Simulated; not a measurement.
# AlN with one O guest: a line through a two-coordinate scan

One line of a two-coordinate grid on AlN with one O guest (13 atoms in the cell, cell charge −2): place of O13 along a1 is varied, at place of O13 along a2 = 0.7.

Computed with an electronic-structure code (DFT LDA, scalar-relativistic, plane waves, PAW, unless a step's input says otherwise).

34 further runs of the same task are left out: 34 set aside as unsound or not needed.

## Step 1: The structure to begin with

Symmetry: P6_3mc, No. 186, hexagonal system. Conventional cell: a = 3.089 Å, b = 3.089 Å, c = 4.943 Å, α = 90.00°, β = 90.00°, γ = 120.00°. Al (site symmetry 3m) is surrounded by 4 N at 1.88 to 1.89 Å. N (site symmetry 3m) is surrounded by 4 Al at 1.88 to 1.89 Å.

Coordinates:

```cif
data_structure
_symmetry_space_group_name_H-M 'P6_3mc'
_symmetry_Int_Tables_number 186
_cell_length_a 3.0887
_cell_length_b 3.0887
_cell_length_c 4.9430
_cell_angle_alpha 90.000
_cell_angle_beta 90.000
_cell_angle_gamma 120.000
_cell_volume 40.84
loop_
_atom_site_label
_atom_site_type_symbol
_atom_site_symmetry_multiplicity
_atom_site_Wyckoff_symbol
_atom_site_fract_x
_atom_site_fract_y
_atom_site_fract_z
_atom_site_occupancy
Al1 Al 2 b 0.33333 0.66667 0.00151 1
N1 N 2 b 0.33333 0.66667 0.38349 1
```

This cell was relaxed beforehand with the same method: volume 10.21 Å³/atom, gap on the mesh 4.42 eV.

## Step 2: Plan of the line

Atoms count from 1 in the order of the input.

A guest moved over a lattice plane through the rigid host; the plane is (1 0 0) of the conventional cell, half-way across the widest gap between atomic layers, origin above Al4.

- place of O13 along a1: 10 values from 0.0 to 0.9, periodic
- place of O13 along a2: 10 values from 0.0 to 0.9, periodic

Nothing else is relaxed (host rigid, guest held in the plane). Points are written as (first, second).

The two vectors of the plane (Å): (1.544, -2.675, 0.000); (0.000, 0.000, -4.943).

## Step 3: Point (0/10, 7/10) of the map's two axes

File input.yaml:

```yaml
crystal:
  lattice:
    - [-4.6329859423, -2.6748556809, 0.0]
    - [-4.6329859423, 2.6748556809, 0.0]
    - [-3.0886572949, 0.0, -4.9430255845]
  atoms:
    - { symbol: Al, position: [0.3338353479, 0.0005020146, 0.9984939562] }
    - { symbol: Al, position: [0.0005020146, 0.6671686813, 0.9984939562] }
    - { symbol: Al, position: [0.6671686813, 0.3338353479, 0.9984939562] }
    - { symbol: Al, position: [0.5005020146, 0.8338353479, 0.4984939562] }
    - { symbol: Al, position: [0.1671686813, 0.5005020146, 0.4984939562] }
    - { symbol: Al, position: [0.8338353479, 0.1671686813, 0.4984939562] }
    - { symbol: "N", position: [0.4611646521, 0.1278313187, 0.6165060438] }
    - { symbol: "N", position: [0.1278313187, 0.7944979854, 0.6165060438] }
    - { symbol: "N", position: [0.7944979854, 0.4611646521, 0.6165060438] }
    - { symbol: "N", position: [0.6278313187, 0.9611646521, 0.1165060438] }
    - { symbol: "N", position: [0.2944979854, 0.6278313187, 0.1165060438] }
    - { symbol: "N", position: [0.9611646521, 0.2944979854, 0.1165060438] }
    - { symbol: O, position: [0.1004442021, 0.6005020146, 1.1984939562] }
total_charge: -2
basis:
  ecutwfc: 420
kpoints:
  mp_grid: { grid: [6, 6, 4] }
hamiltonian:
  xc: lda
  pseudopotentials: { kind: paw, paw: { folder: soft_1 } }
scf:
  occupations: { method: gaussian, width: 0.05 }
output:
  forces: true
  stress: true
  eigenvalues: true
  write_density: true
  write_potential: true
  elf: true
  volumetric_format: npy
```

Run with:

```
> dft run input.yaml --threads 4 --pin off --max-ram 8192MiB --backend cpu --events-out ev --progress --plain --runs-dir out
```

Log:

```text
Warning: <dir> the record states the generating functional pbe (its physics header spells it `PBE`), which answers neither for hamiltonian.xc's functional nor for the lda family's — results may be inconsistent (PPs are generated against a specific XC)
Warning: <dir> the record states the generating functional pbe (its physics header spells it `PBE`), which answers neither for hamiltonian.xc's functional nor for the lda family's — results may be inconsistent (PPs are generated against a specific XC)
Warning: <dir> the record states the generating functional pbe (its physics header spells it `PBE`), which answers neither for hamiltonian.xc's functional nor for the lda family's — results may be inconsistent (PPs are generated against a specific XC)
Warning: RAYON_NUM_THREADS=4 ignored (pool sized by the plan → 4); use --threads N
Engine: dft, x86_64-unknown-linux-gnu
Pseudopotentials: kind: paw
Pseudopotential: Al, paw, valence charge 3, recommended cutoff 420 eV (normal), <dir>
Pseudopotential: N, paw, valence charge 5, recommended cutoff 420 eV (normal), <dir>
Pseudopotential: O, paw, valence charge 6, recommended cutoff 420 eV (normal), <dir>
Functional definition: SPW92
  exchange = slater_x
  correlation = pw_c
Crystal: 13 atoms, lattice volume = 122.514 Å³
Basis set: ecut = 420 eV, 2375 PW (Γ)
Bands: 41, of which v1, the nominal top of the filled ones, is band 28 counted from 1 (27 counted from 0)
Symmetry: 1 space group operations
Space group: P1 (ITA 1), of the structure as read, at distance tolerance 5.0e-5 Å
k-points: 76 of 144 (time reversal used)
Non-local potential: Al, projectors of the file, l = 0: 2, l = 1: 2, l = 2: 1
Non-local potential: N, projectors of the file, l = 0: 2, l = 1: 2, l = 2: 1
Non-local potential: O, projectors of the file, l = 0: 2, l = 1: 2, l = 2: 1
PAW form: soft (Blöchl's): semilocal exchange-correlation on the pseudo side does not see the compensation charge
PAW frozen core: Al, regenerated for the run's functional, and the local potential with it (the file was generated under x = pbe(κ = 0.804, μ = 0.2195149727645171), c = pbe(β = 0.06672455060314922))
PAW frozen core: N, regenerated for the run's functional, and the local potential with it (the file was generated under x = pbe(κ = 0.804, μ = 0.2195149727645171), c = pbe(β = 0.06672455060314922))
PAW frozen core: O, regenerated for the run's functional, and the local potential with it (the file was generated under x = pbe(κ = 0.804, μ = 0.2195149727645171), c = pbe(β = 0.06672455060314922))
PAW one-centre angular grid: Al, 110 points (default); XC on 64 Gauss nodes
PAW one-centre angular grid: N, 110 points (default); XC on 64 Gauss nodes
PAW one-centre angular grid: O, 110 points (default); XC on 64 Gauss nodes
Initial density: superposition of atomic densities (chi_scale 0.1, normalization cell, long waves kept (reshape's long-wave potential 0.10 eV rms))
Initial wavefunctions: pseudopotential atomic-orbital guess
Functional: x = slater, c = lda
SCF iter   1: F=—  HF=-5857.328818 eV  |F-HF|=—  |Δ(HF+E_count)|=         —  Δρ=1.12e-1  dr2=2.07e1  ethr=3.10e-3  ⟨swp⟩=7.0  Hψ=15912  notcnv=0  defer=38
preconditioner: auto → Kerker (q_TF=auto, 2.395 Å⁻¹)  [metal: Δε(μ)=0.020 eV  Ē_g=14.134 eV  σ=0.050 eV  W_gap=0.22  n_scr=26 (ndim 8)  ℏωp=24.7 eV  f_vac=0.000  D(μ)=2.79/eV (n_scr^D=14)]
SCF iter   2: F=—  HF=-5851.989710 eV  |F-HF|=—  |Δ(HF+E_count)|=    5.34e0  Δρ=5.11e-2  dr2=3.64e0  ethr=3.10e-3  ⟨swp⟩=3.0  Hψ=6640  notcnv=0  defer=543
SCF iter   3: F=—  HF=-5850.841839 eV  |F-HF|=—  |Δ(HF+E_count)|=    1.15e0  Δρ=2.00e-2  dr2=7.51e-1  ethr=3.10e-3  ⟨swp⟩=2.5  Hψ=5976  notcnv=0  defer=549
SCF iter   4: F=—  HF=-5850.586319 eV  |F-HF|=—  |Δ(HF+E_count)|=   2.56e-1  Δρ=4.65e-3  dr2=3.40e-2  ethr=1.34e-3  ⟨swp⟩=3.3  Hψ=4694  notcnv=0  defer=549
SCF iter   5: F=—  HF=-5850.575786 eV  |F-HF|=—  |Δ(HF+E_count)|=   1.05e-2  Δρ=1.97e-3  dr2=8.06e-3  ethr=6.08e-5  ⟨swp⟩=2.1  Hψ=6267  notcnv=0  defer=564
SCF iter   6: F=—  HF=-5850.573735 eV  |F-HF|=—  |Δ(HF+E_count)|=   2.05e-3  Δρ=5.42e-4  dr2=5.89e-4  ethr=1.44e-5  ⟨swp⟩=2.1  Hψ=4127  notcnv=0  defer=564
SCF iter   7: F=—  HF=-5850.573541 eV  |F-HF|=—  |Δ(HF+E_count)|=   1.94e-4  Δρ=1.87e-4  dr2=6.17e-5  ethr=1.05e-6  ⟨swp⟩=2.0  Hψ=4677  notcnv=0  defer=564
SCF iter   8: F=—  HF=-5850.573523 eV  |F-HF|=—  |Δ(HF+E_count)|=   1.78e-5  Δρ=1.06e-4  dr2=1.13e-5  ethr=1.10e-7  ⟨swp⟩=2.0  Hψ=4692  notcnv=0  defer=564
SCF iter   9: F=—  HF=-5850.573519 eV  |F-HF|=—  |Δ(HF+E_count)|=   3.66e-6  Δρ=2.41e-5  dr2=1.18e-6  ethr=2.01e-8  ⟨swp⟩=2.0  Hψ=4672  notcnv=0  defer=564
SCF iter  10: F=—  HF=-5850.573519 eV  |F-HF|=—  |Δ(HF+E_count)|=   2.95e-7  Δρ=1.30e-5  dr2=1.92e-7  ethr=2.10e-9  ⟨swp⟩=2.1  Hψ=4152  notcnv=0  defer=564
SCF iter  11: F=-5850.573519 eV  HF=-5850.573519 eV  |F-HF|=1.60e-8  |Δ(HF+E_count)|=   5.19e-8  Δρ=3.74e-6  dr2=2.21e-8  ethr=1.79e-10  ⟨swp⟩=17.7  Hψ=25698  notcnv=0
SCF 1 converged in 11 iterations: F = -5850.573519 eV  dr2 = 2.21e-8
SCF converged after 11 iterations
Free energy (F): -5850.573519 eV
Harris-Foulkes:  -5850.573519 eV  (|F-HF|=1.60e-8)
Internal energy: -5850.571016 eV  (E = F + TS)
E sigma→0 (E₀):  -5850.572268 eV
Entropy (-TS):   -0.002502 eV (-0.192 meV/atom)
Fermi energy:    13.044288 eV
--- Per-component energies (eV) ---
  E_band       = 89.638074
  E_kinetic    = 1190.889781
  E_local      = -1963.523198  (includes V_loc(G=0)·N_el)
  E_nonlocal   = 360.185921
  E_hartree    = 741.922180
  E_xc         = -685.748305
  E_vxc        = -765.284075  (∫ρ·V_xc dr)
  E_paw        = -3556.059007  (= ΣΔE_a)
  E_vpaw       = -216.481968  (= ΣTr[D̂ρ^β])
  E_aug_tail   = 0.006104  (compensation charges beyond the density's cutoff)
  E_ewald      = -1939.155978
  E_core_change = 0.911485  (= ΣΔE_core)
  E_smearing   = -0.002502  (= −TS)
  E_closure    = 0.000000  (closes the sum)
  E_deformation_potential = -36.742497  (in the stress; not in F)
  Σ components = -5850.573519   (vs F -5850.573519, Δ=0.00e0)
--- Forces (eV/Å), atoms counted from 1 ---
  atom   1  Al    -0.59566929    -0.06832634     0.37566196
  atom   2  Al    17.99179195    10.49622414    21.36515948
  atom   3  Al    -0.40889421    -0.64777943     0.67181891
  atom   4  Al    -0.13878437     0.02717292     0.02337509
  atom   5  Al    -0.79967835    -0.24221385    -2.90539010
  atom   6  Al     0.21725388    -0.20018318     0.42446408
  atom   7  N     -0.28540241     0.12590105    -0.24651328
  atom   8  N      0.04519429     0.09934649    -0.18997822
  atom   9  N      0.85000189     0.16778736    -2.05228988
  atom  10  N      0.62794817     1.10614037    -0.34931404
  atom  11  N    -48.25189403   -28.12502985    25.45954677
  atom  12  N      1.09793539     0.12661877    -0.08720874
  atom  13  O     29.65025954    17.13436594   -42.48931930
  max |Σ_I F_I| component: 6.25e-5 eV/Å
--- Stress (GPa, compression-positive) ---
       62.543936      40.473323      -3.482121
       40.473322      15.794236      -2.017185
       -3.482118      -2.017180      51.784040
  P = ⅓ Tr σ = 43.3741 GPa (433.741 kbar)
--- Band table (eV; the first three rows and the last of 76) ---
  k-point 0: bands = ["-22.3921", "-7.3402", "-5.5351", "-5.1509", "-4.9342", "-4.7367", "-4.4462", "-3.7126", "-2.9384", "-0.3270", "2.0522", "2.8258", "2.9113", "3.1661", "3.6053", "3.8521", "4.2989", "5.4964", "5.7233", "6.5250", "6.5780", "6.6928", "7.0633", "7.2306", "7.4709", "9.1797", "9.5070", "12.0677", "13.3484", "13.9261", "14.6373", "15.0320", "15.2617", "15.4889", "15.6986", "15.8003", "17.5060", "18.0795", "18.3770", "18.8100", "19.2302"]
  k-point 1: bands = ["-22.3918", "-7.1726", "-5.8793", "-5.2175", "-4.9389", "-4.7518", "-4.4611", "-3.4713", "-2.9285", "-0.4822", "2.5589", "2.8069", "3.2112", "3.4279", "3.6372", "3.8854", "4.3889", "5.3374", "5.8765", "6.0259", "6.2424", "6.6844", "6.7819", "7.0419", "7.1720", "9.0444", "9.5007", "12.4893", "12.9653", "13.9743", "14.6957", "15.0134", "15.3270", "15.4272", "16.1326", "16.8369", "17.3944", "18.0400", "18.3363", "18.6452", "18.9568"]
  k-point 2: bands = ["-22.3915", "-6.8702", "-6.3236", "-5.3163", "-4.9698", "-4.7626", "-4.3743", "-3.3012", "-2.9191", "-0.6307", "2.8840", "3.0541", "3.3554", "3.5111", "4.0160", "4.3630", "4.6420", "4.9655", "5.4302", "5.7004", "5.8028", "6.3195", "6.5452", "7.0254", "7.0347", "9.0135", "9.4338", "12.6590", "13.1053", "13.8677", "14.4372", "15.2496", "15.4193", "16.3123", "16.4671", "16.6545", "17.3988", "17.9549", "18.1940", "18.4938", "18.6675"]
  k-point 75: bands = ["-22.3909", "-6.8077", "-6.1372", "-5.3535", "-5.0376", "-4.9463", "-4.2886", "-3.5688", "-2.8217", "-0.6948", "1.9120", "2.7443", "3.2231", "4.0985", "4.3484", "4.4211", "4.9343", "5.4842", "5.9324", "5.9818", "6.1216", "6.4112", "6.6377", "6.8063", "7.1556", "8.7901", "9.4348", "12.6434", "13.2503", "13.6932", "14.3115", "14.5116", "14.9323", "15.9005", "16.2311", "16.6395", "16.8341", "17.6648", "17.8756", "18.3926", "18.7197"]
```

Run time: 13 s. Hardware: 4 threads of Intel Xeon Platinum 8259CL at 2.50GHz (Skylake/Cascade Lake), shared host; peak memory 0.65 GiB.

Density in a lattice plane of the grid's cell (edges 5.35 and 5.83 Å, at 0.601 of the third edge), which holds N and O.

Values in e/Å³, 12 rows by 12 columns:
```
0.18 0.15 0.19 0.22 0.29 0.36 0.28 0.19 0.14 0.13 0.15 0.20
0.22 0.31 0.29 0.20 0.15 0.15 0.16 0.17 0.16 0.12 0.11 0.13
0.20 0.40 0.49 0.32 0.16 0.13 0.18 0.29 0.34 0.23 0.13 0.11
0.20 0.44 0.69 0.54 0.26 0.15 0.22 0.50 0.90 0.74 0.35 0.18
0.20 0.28 0.53 0.54 0.31 0.17 0.19 0.47 1.17 1.58 0.88 0.37
0.24 0.12 0.19 0.31 0.24 0.15 0.14 0.24 0.57 0.99 0.86 0.46
0.36 0.22 0.13 0.20 0.20 0.12 0.10 0.12 0.20 0.31 0.34 0.32
1.14 1.17 0.49 0.37 0.28 0.14 0.08 0.08 0.10 0.12 0.15 0.38
3.07 6.69 3.14 1.50 0.88 0.30 0.10 0.07 0.09 0.11 0.14 0.50
1.97 7.98 7.18 4.68 3.40 0.95 0.21 0.08 0.09 0.14 0.17 0.31
0.26 1.52 2.47 3.12 3.71 1.97 0.43 0.13 0.11 0.16 0.22 0.16
0.09 0.10 0.32 0.60 1.29 1.19 0.49 0.19 0.13 0.15 0.22 0.21
```
Columns run along the first of these edges and rows up along the second, over one cell in 12 and 12 even steps from the bottom left corner. Atoms in the plane (fractional): N at (0.29, 0.12), O at (0.10, 0.20).

ELF in the same plane.

Ten even steps from ' ' (0.00) to '@' (0.87):
```
        ..::--**%%%%##++------------------..
........::------==++==--::::----------::::::
::--======----::::::::....::::::::::::....::
--==******==--::........::------::::........
--++######**==--......::==++**++==--::......
--**##%%%%##**==::....--**##%%%%##**==::....
::++%%@@@@%%##++--::..--**%%@@@@%%%%##++--::
..--**%%@@%%%%**==::..::**%%@@@@@@@@%%%%**--
....::++##%%##**==--..::==##@@@@@@@@@@%%##++
::    ..::==++++==::::..::++%%@@@@@@@@%%##++
::..      ..------::....::--++**######++--::
----::    ..::----::........::------::......
##%%##--..::++++==--::..............    ..==
@@@@@@##--==######==::..    ......      --##
%%##**##****%%@@%%**--..        ....  ..==%%
@@##--==%%##**%%@@%%++::        ........--%%
@@@@##++%%##::--##%%**--..      ..........==
::%%@@%%####--::++%%##==..    ....::::::    
  ..--++++++****%%%%%%++--......::::----..  
        ..::++%%@@@@%%**==::::::------==::  
```
Columns run along the first of these edges and rows up along the second, over one cell in 22 and 20 even steps from the bottom left corner. Atoms in the plane (fractional): N at (0.29, 0.12), O at (0.10, 0.20).

Both are smooth fields of the valence electrons: close to the nuclei they are not physical.

The highest ELF values outside the cores: 0.91 on the N–Al line, 0.7 Å from N; 0.89 beside O, off the lines to its neighbours, 0.7 Å from O; 0.86 on the O–Al line, 0.7 Å from O.

(Part 1 of 3 ends here.)
